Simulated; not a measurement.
# Ta3Ru: under pressure, part 4 of 4

The task, for Ta3Ru: put it under pressure.

DFT PBEsol, scalar-relativistic, plane waves, PAW.

## Step 7: Elastic constants at 6 GPa

input.yaml

```yaml
crystal:
  lattice:
    - [0.0, 3.1726973403, 3.1726973403]
    - [3.1726973403, 0.0, 3.1726973403]
    - [3.1726973403, 3.1726973403, 0.0]
  atoms:
    - { symbol: Ta, position: [0.25, 0.25, 0.25] }
    - { symbol: Ta, position: [0.75, 0.75, 0.75] }
    - { symbol: Ta, position: [0.5, 0.5, 0.5] }
    - { symbol: Ru, position: [0.0, 0.0, 0.0] }
basis:
  ecutwfc: 420
kpoints:
  mp_grid: { grid: [12, 12, 12] }
hamiltonian:
  xc: pbesol
scf:
  occupations: { method: fermi_dirac, width: 0.15 }
output:
  forces: true
  stress: true
  eigenvalues: true
elastic:
  mode: relaxed_ion
  amplitude: 0.005
  stencil: two_point
```

The run is started by

```bash
$ dft run input.yaml --threads 1 --pin off --max-ram 3072MiB --backend cpu --events-out ev --progress --plain --runs-dir out
```

The program printed:

```text
Warning: RAYON_NUM_THREADS=1 ignored (pool sized by the plan → 1); use --threads N
band count auto-derived: 36 (N_el = 55.0; filled up to band 28; 33 by the electrons, moments and atoms)
Engine: dft, aarch64-unknown-linux-gnu
Pseudopotentials: kind: paw
Pseudopotential: Ta, paw, valence charge 13, recommended cutoff 420 eV (normal), Ta.paw
Pseudopotential: Ru, paw, valence charge 16, recommended cutoff 420 eV (normal), Ru.paw
Functional definition: PBEsol
  exchange = pbesol_x
  correlation = pbesol_c
Crystal: 4 atoms, lattice volume = 63.873 Å³
Basis set: ecut = 420 eV, 1243 PW (Γ), exchange–correlation on 64×64×64 points (8 copies of the dense FFT grid, shifted against one another)
Bands: 36, of which v1, the nominal top of the filled ones, is band 28 counted from 1 (27 counted from 0)
Symmetry: 48 space group operations
Space group: Fm-3m (ITA 225), of the structure as read, at distance tolerance 4.0e-5 Å
k-points: 72 of 1728
Non-local potential: Ta, projectors of the file, l = 0: 3, l = 1: 2, l = 2: 2, l = 3: 1
Non-local potential: Ru, projectors of the file, l = 0: 3, l = 1: 2, l = 2: 2, l = 3: 1
PAW form: soft (Blöchl's): semilocal exchange-correlation on the pseudo side does not see the compensation charge
PAW frozen core: Ta, regenerated for the run's functional, and the local potential with it (the file was generated under x = pbe(κ = 0.804, μ = 0.2195149727645171), c = pbe(β = 0.06672455060314922))
PAW frozen core: Ru, regenerated for the run's functional, and the local potential with it (the file was generated under x = pbe(κ = 0.804, μ = 0.2195149727645171), c = pbe(β = 0.06672455060314922))
PAW one-centre angular grid: Ta, 590 points (default); XC on 64 Gauss nodes
PAW one-centre angular grid: Ru, 590 points (default); XC on 64 Gauss nodes
Initial density: superposition of atomic densities (neutral atoms: chi_scale 0, normalization atom), corrected by the library's trained network
Initial wavefunctions: pseudopotential atomic-orbital guess
Functional: x = pbesol(κ = 0.804, μ = 0.12345679012345678), c = pbesol(β = 0.046)
SCF iter   1: F=—  HF=-35236.937516 eV  |F-HF|=—  |Δ(HF+E_count)|=         —  Δρ=9.73e-3  dr2=9.62e-2  ethr=1.77e-3  ⟨swp⟩=5.0  Hψ=9364  notcnv=0
preconditioner: auto → Kerker (q_TF=auto, 2.661 Å⁻¹)  [metal: Δε(μ)=0.036 eV  Ē_g=5.588 eV  σ=0.150 eV  W_gap=0.06  n_scr=14 (ndim 8)  ℏωp=22.3 eV  f_vac=0.000  D(μ)=2.20/eV (n_scr^D=14)]
SCF iter   2: F=—  HF=-35236.928847 eV  |F-HF|=—  |Δ(HF+E_count)|=   8.67e-3  Δρ=4.63e-3  dr2=2.29e-2  ethr=1.75e-4  ⟨swp⟩=1.0  Hψ=3171  notcnv=0
SCF iter   3: F=—  HF=-35236.925789 eV  |F-HF|=—  |Δ(HF+E_count)|=   3.06e-3  Δρ=5.47e-4  dr2=2.27e-4  ethr=4.17e-5  ⟨swp⟩=2.0  Hψ=3077  notcnv=0
SCF iter   4: F=—  HF=-35236.925741 eV  |F-HF|=—  |Δ(HF+E_count)|=   4.77e-5  Δρ=7.26e-5  dr2=1.24e-6  ethr=4.12e-7  ⟨swp⟩=2.0  Hψ=4201  notcnv=0
SCF iter   5: F=—  HF=-35236.925744 eV  |F-HF|=—  |Δ(HF+E_count)|=   2.88e-6  Δρ=3.00e-5  dr2=7.97e-7  ethr=2.26e-9  ⟨swp⟩=2.0  Hψ=4710  notcnv=0
SCF iter   6: F=—  HF=-35236.925744 eV  |F-HF|=—  |Δ(HF+E_count)|=   6.70e-8  Δρ=4.37e-6  dr2=5.18e-9  ethr=1.45e-9  ⟨swp⟩=1.2  Hψ=2612  notcnv=0
SCF iter   7: F=—  HF=-35236.925744 eV  |F-HF|=—  |Δ(HF+E_count)|=  2.40e-10  Δρ=9.73e-7  dr2=2.66e-10  ethr=9.42e-12  ⟨swp⟩=2.0  Hψ=4559  notcnv=0
SCF iter   8: F=—  HF=-35236.925744 eV  |F-HF|=—  |Δ(HF+E_count)|=  2.91e-11  Δρ=1.29e-7  dr2=3.53e-12  ethr=4.84e-13 (applied; sched 1.00e-12)  ⟨swp⟩=2.4  Hψ=3945  notcnv=0
SCF iter   9: F=—  HF=-35236.925744 eV  |F-HF|=—  |Δ(HF+E_count)|=  7.28e-12  Δρ=1.23e-8  dr2=1.35e-13  ethr=6.41e-15 (applied; sched 1.00e-12)  ⟨swp⟩=2.0  Hψ=4042  notcnv=0  defer=6
SCF iter  10: F=-35236.925744 eV  HF=-35236.925744 eV  |F-HF|=7.28e-12  |Δ(HF+E_count)|=  7.28e-12  Δρ=1.31e-9  dr2=1.17e-15  ethr=1.00e-12  ⟨swp⟩=4.2  Hψ=7412  notcnv=0
the search or the solves at the SCF's close seem to have found levels that the self-consistency loop had missed (the run counts 2). By its estimate they hold under 1e-12 electrons; where the run keeps them, the occupations were computed again with them
SCF 1 converged in 10 iterations: F = -35236.925744 eV  dr2 = 1.17e-15
Crystal: 4 atoms, lattice volume = 63.553 Å³
Symmetry: 16 space group operations
k-points: 163 of 1728
Initial density: handed on by an earlier stage of this run
Initial wavefunctions: those handed on with the density
iter 1 solved again at ethr=7.14e-6 eV; its pass at ethr=3.10e-3 eV (dr2=3.93e-3 eV) is discarded
SCF iter   1: F=—  HF=-35236.912037 eV  |F-HF|=—  |Δ(HF+E_count)|=         —  Δρ=1.70e-3  dr2=3.78e-3  ethr=7.14e-6  ⟨swp⟩=2.0  Hψ=26107  notcnv=0  defer=5
preconditioner: auto → Kerker (q_TF=auto, 2.663 Å⁻¹)  [metal: Δε(μ)=0.021 eV  Ē_g=5.620 eV  σ=0.150 eV  W_gap=0.04  n_scr=14 (ndim 8)  ℏωp=22.3 eV  f_vac=0.000  D(μ)=2.23/eV (n_scr^D=14)]
SCF iter   2: F=—  HF=-35236.911749 eV  |F-HF|=—  |Δ(HF+E_count)|=   2.88e-4  Δρ=8.04e-4  dr2=8.93e-4  ethr=6.87e-6  ⟨swp⟩=1.0  Hψ=5858  notcnv=0  defer=5
SCF iter   3: F=—  HF=-35236.911644 eV  |F-HF|=—  |Δ(HF+E_count)|=   1.04e-4  Δρ=1.22e-4  dr2=1.77e-5  ethr=1.62e-6  ⟨swp⟩=1.0  Hψ=5861  notcnv=0  defer=5
SCF iter   4: F=—  HF=-35236.911640 eV  |F-HF|=—  |Δ(HF+E_count)|=   3.89e-6  Δρ=2.15e-5  dr2=2.29e-7  ethr=3.22e-8  ⟨swp⟩=1.8  Hψ=6086  notcnv=0  defer=5
SCF iter   5: F=—  HF=-35236.911640 eV  |F-HF|=—  |Δ(HF+E_count)|=   7.20e-7  Δρ=3.44e-6  dr2=5.83e-9  ethr=4.16e-10  ⟨swp⟩=2.0  Hψ=10483  notcnv=0  defer=5
SCF iter   6: F=—  HF=-35236.911640 eV  |F-HF|=—  |Δ(HF+E_count)|=  7.64e-10  Δρ=7.04e-7  dr2=1.89e-10  ethr=1.06e-11  ⟨swp⟩=2.0  Hψ=7600  notcnv=0  defer=5
SCF iter   7: F=—  HF=-35236.911640 eV  |F-HF|=—  |Δ(HF+E_count)|=  2.18e-11  Δρ=1.39e-7  dr2=1.42e-11  ethr=3.44e-13 (applied; sched 1.00e-12)  ⟨swp⟩=2.3  Hψ=10121  notcnv=0  defer=7
SCF iter   8: F=—  HF=-35236.911640 eV  |F-HF|=—  |Δ(HF+E_count)|=  7.28e-12  Δρ=2.27e-8  dr2=3.37e-13  ethr=2.59e-14 (applied; sched 1.00e-12)  ⟨swp⟩=2.2  Hψ=7303  notcnv=0  defer=9
SCF iter   9: F=-35236.911640 eV  HF=-35236.911640 eV  |F-HF|=0.00e0  |Δ(HF+E_count)|=    0.00e0  Δρ=3.38e-9  dr2=6.05e-15  ethr=1.00e-12  ⟨swp⟩=4.0  Hψ=17459  notcnv=0
SCF 2 converged in 9 iterations: F = -35236.911640 eV  dr2 = 6.05e-15
Crystal: 4 atoms, lattice volume = 64.192 Å³
iter 1 solved again at ethr=5.12e-10 eV; its pass at ethr=3.10e-3 eV (dr2=2.82e-7 eV) is discarded
SCF iter   1: F=—  HF=-35236.935588 eV  |F-HF|=—  |Δ(HF+E_count)|=         —  Δρ=8.59e-5  dr2=2.76e-7  ethr=5.12e-10  ⟨swp⟩=2.8  Hψ=27400  notcnv=0  defer=6
preconditioner: auto → Kerker (q_TF=auto, 2.659 Å⁻¹)  [metal: Δε(μ)=0.009 eV  Ē_g=5.566 eV  σ=0.150 eV  W_gap=0.01  n_scr=14 (ndim 8)  ℏωp=22.2 eV  f_vac=0.000  D(μ)=2.28/eV (n_scr^D=14)]
SCF iter   2: F=—  HF=-35236.935589 eV  |F-HF|=—  |Δ(HF+E_count)|=   1.68e-6  Δρ=4.37e-5  dr2=7.94e-8  ethr=5.02e-10  ⟨swp⟩=1.0  Hψ=5863  notcnv=0  defer=6
SCF iter   3: F=—  HF=-35236.935590 eV  |F-HF|=—  |Δ(HF+E_count)|=   1.36e-7  Δρ=1.31e-6  dr2=1.24e-9  ethr=1.44e-10  ⟨swp⟩=1.9  Hψ=6195  notcnv=0  defer=6
SCF iter   4: F=—  HF=-35236.935590 eV  |F-HF|=—  |Δ(HF+E_count)|=  4.44e-10  Δρ=4.28e-7  dr2=4.25e-11  ethr=2.25e-12  ⟨swp⟩=2.0  Hψ=9396  notcnv=0  defer=6
SCF iter   5: F=—  HF=-35236.935590 eV  |F-HF|=—  |Δ(HF+E_count)|=  1.46e-11  Δρ=4.57e-8  dr2=1.58e-12  ethr=7.73e-14 (applied; sched 1.00e-12)  ⟨swp⟩=2.1  Hψ=8728  notcnv=0  defer=8
SCF iter   6: F=-35236.935590 eV  HF=-35236.935590 eV  |F-HF|=1.46e-11  |Δ(HF+E_count)|=  7.28e-12  Δρ=8.44e-9  dr2=4.96e-14  ethr=1.00e-12  ⟨swp⟩=4.3  Hψ=20336  notcnv=0
SCF 3 converged in 6 iterations: F = -35236.935590 eV  dr2 = 4.96e-14
Crystal: 4 atoms, lattice volume = 63.872 Å³
Symmetry: 8 space group operations
k-points: 280 of 1728
Initial wavefunctions: pseudopotential atomic-orbital guess (no wavefunctions were taken with the density)
iter 1 solved again at ethr=3.58e-5 eV; its pass at ethr=3.10e-3 eV (dr2=1.97e-2 eV) is discarded
SCF iter   1: F=—  HF=-35236.933985 eV  |F-HF|=—  |Δ(HF+E_count)|=         —  Δρ=6.51e-3  dr2=1.97e-2  ethr=3.58e-5  ⟨swp⟩=2.0  Hψ=49360  notcnv=0
preconditioner: auto → Kerker (q_TF=auto, 2.661 Å⁻¹)  [metal: Δε(μ)=0.016 eV  Ē_g=5.594 eV  σ=0.150 eV  W_gap=0.03  n_scr=14 (ndim 8)  ℏωp=22.3 eV  f_vac=0.000  D(μ)=2.26/eV (n_scr^D=14)]
SCF iter   2: F=—  HF=-35236.927708 eV  |F-HF|=—  |Δ(HF+E_count)|=   6.28e-3  Δρ=3.27e-3  dr2=5.72e-3  ethr=3.58e-5  ⟨swp⟩=1.0  Hψ=10080  notcnv=0
SCF iter   3: F=—  HF=-35236.925277 eV  |F-HF|=—  |Δ(HF+E_count)|=   2.43e-3  Δρ=4.06e-4  dr2=5.94e-5  ethr=1.04e-5  ⟨swp⟩=2.8  Hψ=17644  notcnv=0
SCF iter   4: F=—  HF=-35236.925261 eV  |F-HF|=—  |Δ(HF+E_count)|=   1.54e-5  Δρ=6.04e-5  dr2=1.75e-6  ethr=1.08e-7  ⟨swp⟩=2.2  Hψ=16619  notcnv=0
SCF iter   5: F=—  HF=-35236.925262 eV  |F-HF|=—  |Δ(HF+E_count)|=   5.23e-7  Δρ=1.26e-5  dr2=8.61e-8  ethr=3.18e-9  ⟨swp⟩=2.1  Hψ=13920  notcnv=0
SCF iter   6: F=—  HF=-35236.925262 eV  |F-HF|=—  |Δ(HF+E_count)|=   9.34e-9  Δρ=2.20e-6  dr2=1.89e-9  ethr=1.56e-10  ⟨swp⟩=2.1  Hψ=16474  notcnv=0
SCF iter   7: F=—  HF=-35236.925262 eV  |F-HF|=—  |Δ(HF+E_count)|=  1.82e-10  Δρ=3.25e-7  dr2=5.52e-11  ethr=3.43e-12  ⟨swp⟩=2.0  Hψ=15461  notcnv=0
SCF iter   8: F=—  HF=-35236.925262 eV  |F-HF|=—  |Δ(HF+E_count)|=    0.00e0  Δρ=5.33e-8  dr2=1.66e-12  ethr=1.00e-13 (applied; sched 1.00e-12)  ⟨swp⟩=2.0  Hψ=13310  notcnv=0
SCF iter   9: F=-35236.925262 eV  HF=-35236.925262 eV  |F-HF|=7.28e-12  |Δ(HF+E_count)|=    0.00e0  Δρ=8.80e-9  dr2=3.36e-14  ethr=1.00e-12  ⟨swp⟩=5.0  Hψ=36674  notcnv=0
SCF 4 converged in 9 iterations: F = -35236.925262 eV  dr2 = 3.36e-14
relax step   1: F+E_penalty+E_count = -35236.92526196 eV  Δ(F+E_penalty+E_count) = +0.000e0 eV  max|allowed force component| = 1.117e-2 eV/Å  Δτ_max = 0.0000 Å  (9 SCF iters, accepted)
[... 10 lines left out ...]
relax step   2: F+E_penalty+E_count = -35236.92523987 eV  Δ(F+E_penalty+E_count) = +2.209e-5 eV  max|allowed force component| = 2.317e-2 eV/Å  Δτ_max = 0.0018 Å  (7 SCF iters, rejected (line search))
[... 9 lines left out ...]
relax step   3: F+E_penalty+E_count = -35236.92526866 eV  Δ(F+E_penalty+E_count) = -6.695e-6 eV  max|allowed force component| = 7.836e-9 eV/Å  Δτ_max = 0.0006 Å  (7 SCF iters, accepted)
[... 25 lines left out ...]
relax step   1: F+E_penalty+E_count = -35236.92526196 eV  Δ(F+E_penalty+E_count) = +0.000e0 eV  max|allowed force component| = 1.117e-2 eV/Å  Δτ_max = 0.0000 Å  (9 SCF iters, accepted)
[... 16 lines left out ...]
relax step   2: F+E_penalty+E_count = -35236.92526866 eV  Δ(F+E_penalty+E_count) = -6.695e-6 eV  max|allowed force component| = 1.222e-8 eV/Å  Δτ_max = 0.0006 Å  (10 SCF iters, accepted)
iter 1 solved again at ethr=1.00e-12 eV; its pass at ethr=3.10e-3 eV (dr2=9.33e-13 eV) is discarded
SCF iter   1: F=—  HF=-35236.925267 eV  |F-HF|=—  |Δ(HF+E_count)|=         —  Δρ=4.84e-8  dr2=1.17e-12  ethr=1.00e-12  ⟨swp⟩=2.5  Hψ=43809  notcnv=0
SCF iter   2: F=—  HF=-35236.925269 eV  |F-HF|=—  |Δ(HF+E_count)|=   1.35e-6  Δρ=2.19e-8  dr2=2.30e-13  ethr=2.13e-15 (applied; sched 1.00e-12)  ⟨swp⟩=3.0  Hψ=26126  notcnv=0
SCF iter   3: F=—  HF=-35236.925269 eV  |F-HF|=—  |Δ(HF+E_count)|=    0.00e0  Δρ=1.49e-8  dr2=1.06e-13  ethr=4.18e-16 (applied; sched 1.00e-12)  ⟨swp⟩=1.0  Hψ=10080  notcnv=0
iter 4 did not close the SCF: its close was put off for the readings that it lacked (scf_convergence_deferred on its scf_iter line)
SCF iter   4: F=-35236.925269 eV  HF=-35236.925269 eV  |F-HF|=0.00e0  |Δ(HF+E_count)|=    0.00e0  Δρ=7.92e-9  dr2=3.13e-14  ethr=1.93e-16 (applied; sched 1.00e-12)  ⟨swp⟩=1.0  Hψ=10080  notcnv=0
iter 5 did not close the SCF: its close was put off for the readings that it lacked (scf_convergence_deferred on its scf_iter line)
SCF iter   5: F=-35236.925269 eV  HF=-35236.925269 eV  |F-HF|=0.00e0  |Δ(HF+E_count)|=  7.28e-12  Δρ=6.76e-9  dr2=2.31e-14  ethr=1.82e-16 (applied; sched 1.00e-12)  ⟨swp⟩=1.0  Hψ=10080  notcnv=0
iter 6 did not close the SCF: its close was put off for the readings that it lacked (scf_convergence_deferred on its scf_iter line)
SCF iter   6: F=-35236.925269 eV  HF=-35236.925269 eV  |F-HF|=2.18e-11  |Δ(HF+E_count)|=  1.46e-11  Δρ=6.42e-9  dr2=2.07e-14  ethr=1.82e-16 (applied; sched 1.00e-12)  ⟨swp⟩=1.0  Hψ=10080  notcnv=0
iter 7 did not close the SCF: its close was put off for the readings that it lacked (scf_convergence_deferred on its scf_iter line)
SCF iter   7: F=-35236.925269 eV  HF=-35236.925269 eV  |F-HF|=0.00e0  |Δ(HF+E_count)|=  7.28e-12  Δρ=2.05e-9  dr2=1.90e-15  ethr=1.82e-16 (applied; sched 1.00e-12)  ⟨swp⟩=1.0  Hψ=10080  notcnv=0
SCF iter   8: F=-35236.925269 eV  HF=-35236.925269 eV  |F-HF|=0.00e0  |Δ(HF+E_count)|=    0.00e0  Δρ=8.80e-10  dr2=3.28e-16  ethr=1.00e-12  ⟨swp⟩=1.3  Hψ=21456  notcnv=0
SCF 10 converged in 8 iterations: F = -35236.925269 eV  dr2 = 3.28e-16
SCF converged after 10 iterations
Free energy (F): -35236.925744 eV
Harris-Foulkes:  -35236.925744 eV  (|F-HF|=7.28e-12)
Internal energy: -35236.751938 eV  (E = F + TS)
E sigma→0 (E₀):  -35236.838841 eV
Entropy (-TS):   -0.173806 eV (-43.452 meV/atom)
Fermi energy:    20.997711 eV
--- Per-component energies (eV) ---
  E_band       = -322.825524
  E_kinetic    = 1619.413876
  E_local      = -2923.482842  (includes V_loc(G=0)·N_el)
  E_nonlocal   = 399.024811
  E_hartree    = 1002.785638
  E_xc         = -843.368521
  E_vxc        = -853.953254  (∫ρ·V_xc dr)
  E_paw        = -28218.263083  (= ΣΔE_a)
  E_vpaw       = -569.399667  (= ΣTr[D̂ρ^β])
  E_aug_tail   = 0.000278  (compensation charges beyond the density's cutoff)
  E_ewald      = -6273.756331
  E_core_change = 0.894235  (= ΣΔE_core)
  E_smearing   = -0.173806  (= −TS)
  E_closure    = 0.000000  (closes the sum)
  Σ components = -35236.925744   (vs F -35236.925744, Δ=0.00e0)
--- Forces (eV/Å), atoms counted from 1 ---
  atom   1  Ta    -0.00000000    -0.00000000     0.00000000
  atom   2  Ta    -0.00000000     0.00000000     0.00000000
  atom   3  Ta     0.00000000    -0.00000000    -0.00000000
  atom   4  Ru    -0.00000000     0.00000000     0.00000000
  max |Σ_I F_I| component: 9.25e-18 eV/Å
--- Stress (GPa, compression-positive) ---
        5.994177       0.000000      -0.000000
        0.000000       5.994177      -0.000000
       -0.000000      -0.000000       5.994177
  P = ⅓ Tr σ = 5.9942 GPa (59.942 kbar)
--- Band table (eV; the first three rows and the last of 72) ---
  k-point 0: bands = ["-51.7444", "-46.3949", "-46.3353", "-45.6859", "-21.7717", "-21.7717", "-21.7717", "-13.0865", "-13.0865", "-13.0865", "-13.0603", "-13.0603", "-13.0603", "-12.1264", "-12.1264", "-12.1264", "12.5973", "15.8731", "15.8731", "18.1639", "18.1639", "18.1639", "19.0617", "19.0617", "19.0617", "20.7836", "20.7836", "20.7836", "22.0099", "22.0099", "25.7209", "25.7209", "26.2478", "26.2478", "26.7028", "26.7028"]
[... 3 lines left out ...]
--- Elastic constants: 2 strain directions × 2 members + reference (group order 48) ---
  dense FFT box of the reference and of every strained cell: 32×32×32
  strains applied: 11, 23; error gains: componentwise 1.00 (the most a stress slope's error grows in a printed constant), spectral 1.73 (1 for all six strains in a standard setting)
  C = ∂σ_k/∂η_j (tension-positive GPa; Voigt order 11 22 33 23 13 12):
       428.425    183.976    183.976     -0.000     -0.000      0.000
       183.976    428.425    183.976      0.000     -0.000      0.000
       183.976    183.976    428.425      0.000      0.000      0.000
        -0.000      0.000      0.000     92.887     -0.000     -0.000
        -0.000      0.000      0.000      0.000     92.887      0.000
        -0.000      0.000      0.000     -0.000     -0.000     92.887
  reference stress σ⁰ (GPa):     -5.994     -5.994     -5.994      0.000      0.000     -0.000
  C* (energy form; C + prestress term) asymmetry max|C*_kj − C*_jk| = 5.684e-14 GPa — a small one proves nothing (zero by symmetry where the batch's group is 432, −43m or m−3m); a large one is finite-difference/SCF noise where every solve meets its electron count
  moduli (Voigt/Reuss/Hill, GPa): K = 265.46/265.46/265.46   G = 104.62/102.75/103.69   E = 275.23   ν = 0.327
  mechanically stable: yes (min eigenvalue of sym C = 92.89 GPa)
  strain η (Voigt 11):  stress-route row diagonal C_11 = 428.42 GPa, energy-path curvature d²(F+E_count+ΔE)/dδ²/Ω₀ = 428.40 GPa
         δ    σ_11 (GPa)             F (eV)   n_scf  n_hpsi   n_pw
    -5.000e-3      -8.1777      -35236.9116396       9   99256   1263   relax 0 steps, max|allowed force component| 1.11e-16 eV/Å
     5.000e-3      -3.8934      -35236.9355895       6   80286   1283   relax 0 steps, max|allowed force component| 6.94e-17 eV/Å
  strain η (Voigt 23):  stress-route row diagonal C_44 = 92.89 GPa, energy-path curvature d²(F+E_count+ΔE)/dδ²/Ω₀ = 95.88 GPa
         δ    σ_23 (GPa)             F (eV)   n_scf  n_hpsi   n_pw
    -5.000e-3      -0.4644      -35236.9252687       8  145587   1275   relax 3 steps, max|allowed force component| 7.84e-9 eV/Å
     5.000e-3       0.4644      -35236.9252687       8  145853   1275   relax 2 steps, max|allowed force component| 1.22e-8 eV/Å
```

Run time: 5.1 min. Hardware: 1 thread of Arm Neoverse V1, shared host; peak memory 0.75 GiB.

The cell stands under 6.0 GPa, so these are stress–strain coefficients at that pressure.

What follows for a polycrystal (Hill averages; density 16.740 g/cm³):

| quantity | value |
| --- | --- |
| bulk modulus B | 265.5 GPa |
| shear modulus G | 103.7 GPa |
| B/G | 2.56 |
| universal anisotropy index | 0.09 |
| sound speeds v_l, v_t | 4911, 2489 m/s |
| Debye temperature Θ | 330 K |

Young's modulus by Cartesian direction:

```csv
direction,E (GPa)
"(1, 0, 0)",318
"(0, 1, 0)",318
"(0, 0, 1)",318
"(1, 1, 0)",264
"(1, 0, 1)",264
"(0, 1, 1)",264
"(1, 1, 1)",250
```

## Step 8: The pressures side by side

– marks what wasn't computed in this session; modes, where two pressures or more have them, stand by rank, without the LO field. With fixed occupations a gap that closes under pressure can go unseen.

|  | 0 GPa | 2 GPa | 6 GPa |
| --- | --- | --- | --- |
| volume (Å³/atom) | 16.35 | 16.22 | 15.97 |
| gap on the mesh (eV) | 0.00 | 0.00 | 0.00 |
| mode 1 (cm⁻¹) | 160 | 163 | 167 |
| mode 4 (cm⁻¹) | 184 | 188 | 193 |
| mode 7 (cm⁻¹) | 189 | 191 | 197 |
| C11 (GPa) | – | 404 | 428 |
| C12 (GPa) | – | 172 | 184 |
| C44 (GPa) | – | 86 | 93 |
| B, Voigt (GPa) | – | 249 | 265 |

## Step 9: Summary of results

This closing draws on all 4 parts.

```
                             quantity                  value
          optical modes at Γ at 2 GPa        163 to 191 cm⁻¹
 C11, C12, C44 (relaxed-ion at 2 GPa)       404, 172, 86 GPa
B, G, E (Hill) (relaxed-ion at 2 GPa)       249, 97, 259 GPa
          optical modes at Γ at 6 GPa        167 to 197 cm⁻¹
 C11, C12, C44 (relaxed-ion at 6 GPa)       428, 184, 93 GPa
B, G, E (Hill) (relaxed-ion at 6 GPa)      265, 104, 275 GPa
                      volume at 6 GPa  0.977 of that at rest
```

All optical modes at Γ at 2 GPa are real, so no distortion that keeps the cell lowers the energy to second order; that says nothing of other wave vectors. At 6 GPa the volume is 2.3 % smaller. From 0 to 6 GPa the highest mode moves by +8 cm⁻¹ and the lowest goes from 160 to 167 cm⁻¹. Other phases may be more stable at such pressures. The runs treat Ta without spin-orbit coupling. In a metal such response values depend on mesh and smearing, which were not converged here.
